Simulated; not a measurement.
Crystal: HfTaN2.

```
Ta Hf N
1.0
     1.58632    0.91586    5.13439
    -1.58632    0.91586    5.13439
     0.00000   -1.83172    5.13439
Ta Hf N
1 1 2
Direct
  0.50000 0.50000 0.50000
  0.00000 0.00000 0.00000
  0.74970 0.74970 0.74970
  0.25030 0.25030 0.25030
```

The cell comes from a database or a generator and needn't be the stable form of this composition.

* Program: an electronic-structure code
* Task: relaxation of cell and atoms
* Functional: PBEsol
* Potentials or basis: built-in PAW
* Cutoff: 420 eV (not typed: the program's choice for these potentials)
* k mesh: 10 × 10 × 10
* Occupations: fermi-dirac, width 0.05 eV
* Spin: no spin polarisation
* Hubbard terms: Hf d U = 1 eV, Ta d U = 1 eV

At the start: volume 11.19 Å³/atom.

Question: How do energy, volume and symmetry change on relaxing?

Answer: It ends after 7 steps and the volume is 10.94 Å³/atom (-2.2 %); space group R-3m (No. 166, to 0.05 Å).

The path:
| step | energy change (eV) | largest force (eV/Å) | volume (Å³) |
| --- | --- | --- | --- |
| 1 | 0.0000 | 0.1887 | 44.76 |
| 2 | -0.0226 | 0.0798 | 43.30 |
| 3 | -0.0266 | 0.0656 | 43.78 |
| 4 | -0.0270 | 0.0010 | 43.78 |
| 5 | -0.0240 | 0.0004 | 43.78 |
| 6 | -0.0241 | 0.0000 | 43.77 |
| 7 | -0.0240 | 0.0001 | 43.77 |

Final structure:
```cif
data_structure
_symmetry_space_group_name_H-M 'P 1'
_symmetry_Int_Tables_number 1
_cell_length_a 5.4167
_cell_length_b 5.4167
_cell_length_c 5.4167
_cell_angle_alpha 33.776
_cell_angle_beta 33.776
_cell_angle_gamma 33.776
_cell_volume 43.77
loop_
_atom_site_label
_atom_site_type_symbol
_atom_site_fract_x
_atom_site_fract_y
_atom_site_fract_z
_atom_site_occupancy
Ta1 Ta 0.50000 0.50000 0.50000 1
Hf1 Hf 0.00000 0.00000 0.00000 1
N1 N 0.75076 0.75076 0.75076 1
N2 N 0.24924 0.24924 0.24924 1
```

Caveat: the plane-wave basis is chosen anew once the cell has moved, so the energies of steps on either side of that aren't comparable; the pressure holds a Pulay correction of +0.5 GPa for the finite cutoff; U without spin polarisation on a metal has little footing; the PAW data sets come from PBE, with cores solved anew for the run's functional, which leaves a small shift of forces and pressure.

Timing: the PBEsol+U cell relaxation behind this (4 atoms in its input) took 54 s of wall time on 2 threads of Arm Neoverse V1, with a peak memory of 0.57 GiB. The command was `dft run input.yaml --threads 2 --pin off --max-ram 5632MiB --backend cpu --events-out ev --progress --plain --runs-dir out`. The host was shared, so the time is rough. The program was a development build.
